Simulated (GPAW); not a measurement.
# Sn3Se in GPAW: the effect of target pressure

Crystal: Sn3Se.

```
Sn Se
1.0
     0.00000    3.73314    3.73314
     3.73314    0.00000    3.73314
     3.73314    3.73314    0.00000
Sn Se
3 1
Direct
  0.50000 0.50000 0.50000
  0.75000 0.75000 0.75000
  0.25000 0.25000 0.25000
  0.00000 0.00000 0.00000
```

The cell comes from a database or a generator and needn't be the stable form of this composition.

Alike in all runs:

* Program: GPAW 26.7.0
* Task: relaxation of cell and atoms
* Functional: PBEsol
* Potentials or basis: PAW data sets generated in the run's folder for this functional
* Cutoff: 600 eV
* Basis: pw
* k mesh: 6 × 6 × 6
* Occupations: fermi-dirac, width 0.05 eV
* Spin: no spin polarisation

Each run relaxes the cell or the atoms first.

```csv
target pressure,target pressure,relaxed volume (Å³/atom)
0 GPa,-,24.34
2 GPa,2 GPa,23.61
5 GPa,5 GPa,22.66
10 GPa,10 GPa,21.46
20 GPa,20 GPa,19.80
30 GPa,30 GPa,?
```

Task: What does the run with target pressure 30 GPa give?

Result: Relaxed volume 18.65 Å³/atom.

Worked out: In Murnaghan's law V^(-B') rises as a straight line in P. The other rows fit best with B' = 4.4, V0 = 24.35 Å³/atom and B0 = 59 GPa, which gives 18.66 Å³/atom at 30 GPa, against the run's 18.65.

Caveats: the real-space grid changes only in steps as the cell moves; the volume moved by over 15 % at a fixed basis, so the end points are rough (some runs).

Cost: 6 timed runs behind this (PBEsol cell relaxation; inputs of 4 atoms) took 76 s to 1.7 min of wall time each (median 85 s), on one thread of AMD EPYC 9R45 (Zen 5). The hosts were shared with other jobs, which can slow a run.
